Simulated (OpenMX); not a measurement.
# Be (Im-3m) in OpenMX: equation of state

Aim: energy against volume of Be in PBE, for its equilibrium volume and stiffness.

All numbers are computed with OpenMX 3.8.5; they aren't measurements. Logs are shortened: lines on timing, memory, paths and dates and some standing lists are left out, and cuts for length are marked.

## 1. Starting point

The structure is cubic, space group Im-3m (No. 229). Conventional cell: a = 2.506 Å, b = 2.506 Å, c = 2.506 Å, α = 90.00°, β = 90.00°, γ = 90.00°. Be (site symmetry m-3m) has 8 Be at 2.17 Å as nearest neighbours.

This isn't the form of Be at room conditions, which is hcp.

## 2. Single point, PBE, 7.71 Å³/atom (volume scaled by 0.98)

Input file Be.dat:

```
System.CurrrentDirectory             ./
System.Name                          Be
DATA.PATH                            ./DFT_DATA13
level.of.stdout                      1
level.of.fileout                     0
Species.Number                       1
<Definition.of.Atomic.Species
  Be  Be7.0-s2p2             Be_PBE13
Definition.of.Atomic.Species>

Atoms.Number                         1
Atoms.SpeciesAndCoordinates.Unit     FRAC
<Atoms.SpeciesAndCoordinates
    1  Be    0.0000000000    0.0000000000    0.0000000000   1.000  1.000
Atoms.SpeciesAndCoordinates>

Atoms.UnitVectors.Unit               Ang
<Atoms.UnitVectors
    -1.2447104902    1.2447104902    1.2447104902
     1.2447104902   -1.2447104902    1.2447104902
     1.2447104902    1.2447104902   -1.2447104902
Atoms.UnitVectors>

scf.XcType                           GGA-PBE
scf.SpinPolarization                 off
scf.ElectronicTemperature            580.226
scf.maxIter                          100
scf.EigenvalueSolver                 band
scf.Kgrid                            15 15 15
scf.Mixing.Type                      rmm-diisk
scf.Init.Mixing.Weight               0.05
scf.Min.Mixing.Weight                0.001
scf.Max.Mixing.Weight                0.3
scf.Mixing.History                   25
scf.Mixing.StartPulay                8
scf.criterion                        1.0e-8
MD.Type                              nomd
scf.Ngrid                            18 18 18
scf.energycutoff                     260.0
```

Potentials or basis: OpenMX 2013 PBE set, Be7.0-s2p2, fixed grid of 18 × 18 × 18 points.

The run is started by

```console
$ openmx Be.dat -nt 1 > Be.std
```

Be.out:

```text
Required cutoff energy (Ryd) for 3D-grids = 288.9884
      Used cutoff energy (Ryd) for 3D-grids = 288.9884, 288.9884, 288.9884
  Num. of grids of a-, b-, and c-axes = 18, 18, 18

  Num.Grid1.    18
  Num.Grid2.    18
  Num.Grid3.    18

  Cell_Volume =     52.054891765441 (Bohr^3)
  GridVol     =      0.008925735899 (Bohr^3)
  Cell vectors (bohr) of the grid cell (gtv)
    gtv_a = -0.130675653422,  0.130675653422,  0.130675653422
    gtv_b =  0.130675653422, -0.130675653422,  0.130675653422
    gtv_c =  0.130675653422,  0.130675653422, -0.130675653422
    |gtv_a| =  0.226336871038
    |gtv_b| =  0.226336871038
    |gtv_c| =  0.226336871038

***********************************************************

***********************************************************
                  SCF history at MD= 1
***********************************************************

   SCF=   1  NormRD=  1.000000000000  Uele= -0.946638979727
   SCF=   2  NormRD=  0.050992601099  Uele= -0.946638682691
   SCF=   3  NormRD=  0.048465280026  Uele= -0.946638458624
   SCF=   4  NormRD=  0.034092499255  Uele= -0.946637943094
   SCF=   5  NormRD=  0.023984053409  Uele= -0.946638389329
   SCF=   6  NormRD=  0.016873227876  Uele= -0.946638035029
   SCF=   7  NormRD=  0.011870579497  Uele= -0.946636582650
   SCF=   8  NormRD=  0.008351020416  Uele= -0.946634532652
   SCF=   9  NormRD=  0.000028145504  Uele= -0.946624367451
   SCF=  10  NormRD=  0.000002038839  Uele= -0.946624163173
   SCF=  11  NormRD=  0.000000503036  Uele= -0.946624160479

***********************************************************
        Total energy (Hartree) at MD = 1
***********************************************************

  Uele.         -0.946624160479

  Ukin.          0.843933332724
  UH0.         -47.187929650666
  UH1.           0.000042873925
  Una.          -1.002513862199
  Unl.          -0.002884450584
  Uxc0.         -0.321155444479
  Uxc1.         -0.321155444479
  Ucore.        46.826575783509
  Uhub.          0.000000000000
  Ucs.           0.000000000000
  Uzs.           0.000000000000
  Uzo.           0.000000000000
  Uef.           0.000000000000
  UvdW           0.000000000000
  Utot.         -1.165086862250

  Note:
[... 19 lines left out ...]
  (see also PRB 72, 045121(2005) for the energy contributions)

  Chemical potential (Hartree)      -0.250057610572

***********************************************************
           Eigenvalues (Hartree) of SCF KS-eq.
***********************************************************

   Chemical Potential (Hatree) =  -0.25005761057216
   Number of States            =   2.00000000000003
   Eigenvalues
              Up-spin           Down-spin

   kloop=0
   k1=  -0.46667 k2=  -0.46667 k3=  -0.46666

    1   -0.13597911481086  -0.13597911481086
    2   -0.13597701461947  -0.13597701461947
    3   -0.09796333714706  -0.09796333714706
    4    0.44890029948733   0.44890029948733
    5    2.25348110284958   2.25348110284958
    6    2.32212363949255   2.32212363949255
    7    2.32212922377941   2.32212922377941
    8    3.27377737746959   3.27377737746959

   kloop=1
   k1=  -0.46667 k2=  -0.46667 k3=  -0.40000

    1   -0.21248684309887  -0.21248684309887
    2   -0.15483635009329  -0.15483635009329
    3   -0.08005843760712  -0.08005843760712
    4    0.44751518991101   0.44751518991101
    5    2.09145297081333   2.09145297081333
    6    2.42840559528446   2.42840559528446
    7    2.69295609267873   2.69295609267873
    8    3.12269601066851   3.12269601066851

   [... 1685 further k-points ...]

   kloop=1687
   k1=   0.00000 k2=  -0.00000 k3=   0.00000

    1   -0.70971683364840  -0.70971683364840
    2    0.49706566839892   0.49706566839892
    3    0.49729683635550   0.49729683635550
    4    0.49729685816072   0.49729685816072
    5    2.29097824531326   2.29097824531326
    6    6.69833884750392   6.69833884750392
    7    6.69860771452999   6.69860771452999
    8    6.69860855007096   6.69860855007096

***********************************************************
                   Mulliken populations
***********************************************************

  Total spin moment (muB)   0.000000000

                    Up spin      Down spin     Sum           Diff
      1   Be      1.000000000  1.000000000   2.000000000   0.000000000

 Sum of MulP: up   =     1.00000 down          =     1.00000
              total=     2.00000 ideal(neutral)=     2.00000

  Decomposed Mulliken populations

    1   Be          Up spin      Down spin     Sum           Diff
            multiple
  s           0    0.233222573  0.233222573   0.466445145   0.000000000
   sum over m      0.233222573  0.233222573   0.466445145   0.000000000
  s           1    0.008309162  0.008309162   0.016618323   0.000000000
   sum over m      0.008309162  0.008309162   0.016618323   0.000000000
   sum over m+mul  0.241531734  0.241531734   0.483063469   0.000000000
  px          0    0.257453322  0.257453322   0.514906643   0.000000000
  py          0    0.257453210  0.257453210   0.514906420   0.000000000
  pz          0    0.257453324  0.257453324   0.514906649   0.000000000
   sum over m      0.772359856  0.772359856   1.544719712   0.000000000
  px          1   -0.004630517 -0.004630517  -0.009261034   0.000000000
  py          1   -0.004630568 -0.004630568  -0.009261137   0.000000000
  pz          1   -0.004630505 -0.004630505  -0.009261010   0.000000000
   sum over m     -0.013891590 -0.013891590  -0.027783181   0.000000000
   sum over m+mul  0.758468266  0.758468266   1.516936531   0.000000000

***********************************************************
       xyz-coordinates (Ang) and forces (Hartree/Bohr)
***********************************************************

<coordinates.forces
  1
    1    Be     0.00000   0.00000   0.00000   0.000000000000 -0.000000000000  0.000000000000
coordinates.forces>

***********************************************************
       Fractional coordinates of the final structure
***********************************************************

     1     Be     0.00000000000000   0.00000000000000   0.00000000000000
```

Wall time 23 s (1 thread of Arm Neoverse V1, shared host); peak memory 0.22 GiB.

What came out:

- Free energy: -31.7045 eV
- Band gap on the k mesh: none (metal or under the smearing width)

Caveat: the basis of atomic orbitals isn't converged, which shifts pressures, moduli and gaps.

## 3. Single point, PBE, 8.03 Å³/atom (volume scaled by 1.02)

Changes to Be.dat since step 2:

```diff
@@ -18,5 +18,5 @@
 <Atoms.UnitVectors
-    -1.2447104902    1.2447104902    1.2447104902
-     1.2447104902   -1.2447104902    1.2447104902
-     1.2447104902    1.2447104902   -1.2447104902
+    -1.2614200074    1.2614200074    1.2614200074
+     1.2614200074   -1.2614200074    1.2614200074
+     1.2614200074    1.2614200074   -1.2614200074
 Atoms.UnitVectors>
```

Potentials or basis: OpenMX 2013 PBE set, Be7.0-s2p2, fixed grid of 18 × 18 × 18 points.

The run is started by

```console
$ openmx Be.dat -nt 1 > Be.std
```

Run time: 20 s. Hardware: 1 thread of Arm Neoverse V1, shared host; peak memory 0.21 GiB.

Results (log left out):

- Free energy: -31.7023 eV
- Band gap on the k mesh: none (metal or under the smearing width)

Caveat: the basis of atomic orbitals isn't converged, which shifts pressures, moduli and gaps.

## 4. Single point, PBE, 7.56 Å³/atom (volume scaled by 0.96)

Changes to Be.dat since step 3:

```diff
@@ -18,5 +18,5 @@
 <Atoms.UnitVectors
-    -1.2614200074    1.2614200074    1.2614200074
-     1.2614200074   -1.2614200074    1.2614200074
-     1.2614200074    1.2614200074   -1.2614200074
+    -1.2361848083    1.2361848083    1.2361848083
+     1.2361848083   -1.2361848083    1.2361848083
+     1.2361848083    1.2361848083   -1.2361848083
 Atoms.UnitVectors>
```

The run is started by

```console
$ openmx Be.dat -nt 1 > Be.std
```

Run time: 24 s. Hardware: 1 thread of Arm Neoverse V1, shared host; peak memory 0.22 GiB.

Results (log left out):

| Quantity | Value |
| --- | --- |
| Free energy | -31.7019 eV |
| Band gap on the k mesh | none (metal or under the smearing width) |

Caveat: the basis of atomic orbitals isn't converged, which shifts pressures, moduli and gaps.

## 5. Single point, PBE, 8.19 Å³/atom (volume scaled by 1.04)

Changes to Be.dat since step 4:

```diff
@@ -18,5 +18,5 @@
 <Atoms.UnitVectors
-    -1.2361848083    1.2361848083    1.2361848083
-     1.2361848083   -1.2361848083    1.2361848083
-     1.2361848083    1.2361848083   -1.2361848083
+    -1.2696112759    1.2696112759    1.2696112759
+     1.2696112759   -1.2696112759    1.2696112759
+     1.2696112759    1.2696112759   -1.2696112759
 Atoms.UnitVectors>
```

The run is started by

```console
$ openmx Be.dat -nt 1 > Be.std
```

Run time: 20 s. Hardware: 1 thread of Arm Neoverse V1, shared host; peak memory 0.2 GiB.

Results (log left out):

```yaml
Free_energy: -31.6979 eV
Band_gap_on_the_k_mesh: none (metal or under the smearing width)
```

Caveat: the basis of atomic orbitals isn't converged, which shifts pressures, moduli and gaps.

## 6. Single point, PBE, 7.40 Å³/atom (volume scaled by 0.94)

Changes to Be.dat since step 5:

```diff
@@ -18,5 +18,5 @@
 <Atoms.UnitVectors
-    -1.2696112759    1.2696112759    1.2696112759
-     1.2696112759   -1.2696112759    1.2696112759
-     1.2696112759    1.2696112759   -1.2696112759
+    -1.2275398764    1.2275398764    1.2275398764
+     1.2275398764   -1.2275398764    1.2275398764
+     1.2275398764    1.2275398764   -1.2275398764
 Atoms.UnitVectors>
```

Potentials or basis: OpenMX 2013 PBE set, Be7.0-s2p2, fixed grid of 18 × 18 × 18 points.

The run is started by

```console
$ openmx Be.dat -nt 1 > Be.std
```

Run time: 27 s. Hardware: 1 thread of Arm Neoverse V1, shared host; peak memory 0.26 GiB.

It converged, with:

* Free energy: -31.6965 eV
* Band gap on the k mesh: none (metal or under the smearing width)

Caveat: the basis of atomic orbitals isn't converged, which shifts pressures, moduli and gaps.

## 7. Single point, PBE, 8.34 Å³/atom (volume scaled by 1.06)

Changes to Be.dat since step 6:

```diff
@@ -18,5 +18,5 @@
 <Atoms.UnitVectors
-    -1.2275398764    1.2275398764    1.2275398764
-     1.2275398764   -1.2275398764    1.2275398764
-     1.2275398764    1.2275398764   -1.2275398764
+    -1.2776981900    1.2776981900    1.2776981900
+     1.2776981900   -1.2776981900    1.2776981900
+     1.2776981900    1.2776981900   -1.2776981900
 Atoms.UnitVectors>
```

The run is started by

```console
$ openmx Be.dat -nt 1 > Be.std
```

It took 20 s on 1 thread of Arm Neoverse V1, shared host; peak memory 0.2 GiB.

It converged, with:

| Property | Result |
| --- | --- |
| Free energy | -31.6914 eV |
| Band gap on the k mesh | none (metal or under the smearing width) |

Caveat: the basis of atomic orbitals isn't converged, which shifts pressures, moduli and gaps.

## 8. Equation of state, PBE

Potentials or basis: OpenMX 2013 PBE set, Be7.0-s2p2, fixed grid of 18 × 18 × 18 points.

This step only gathers the single runs of the series.

What came out:

```yaml
Equilibrium_volume: "7.80 Å³/atom (rough: see the caveat)"
Bulk_modulus: 123 GPa (rough)
```

Energy against volume, from the lowest point:
```csv
volume (Å³/atom),energy (meV/atom)
7.399,8.11
7.556,2.76
7.714,0.10
7.871,0.00
8.029,2.27
8.186,6.73
8.343,13.24
```

